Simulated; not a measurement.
A run of the program is set up as follows.

Contents of input.yaml:

```yaml
crystal:
  lattice:
    - [0.0, 2.841294, 2.841294]
    - [2.841294, 0.0, 2.841294]
    - [2.841294, 2.841294, 0.0]
  atoms:
    - { symbol: Ru, position: [0.0, 0.0, 0.0] }
    - { symbol: Si, position: [0.75, 0.75, 0.75] }
    - { symbol: Si, position: [0.25, 0.25, 0.25] }
hamiltonian:
  xc: pbe
  pseudopotentials: { kind: paw }
kpoints:
  mp_grid: { grid: [8, 8, 8] }
scf:
  occupations: { method: gaussian, width: 0.018 }
output:
  forces: true
  stress: true
  eigenvalues: true
```

Potentials or basis: built-in PAW.

Command:

```bash
$ dft run input.yaml --threads 2 --pin off --max-ram 5632MiB --backend cpu --events-out ev --progress --plain --runs-dir out
```

(1) Predict the pressure.

(2) Predict the band gap on the k mesh.

## Answers

(1) -0.7 GPa.

(2) none (metal or under the smearing width).

Timing: the PBE single point behind this (3 atoms in its input) took 0.68 s of wall time on 2 threads of Arm Neoverse V2, with a peak memory of 0.3 GiB. The host was shared with other jobs. The program was a development build.
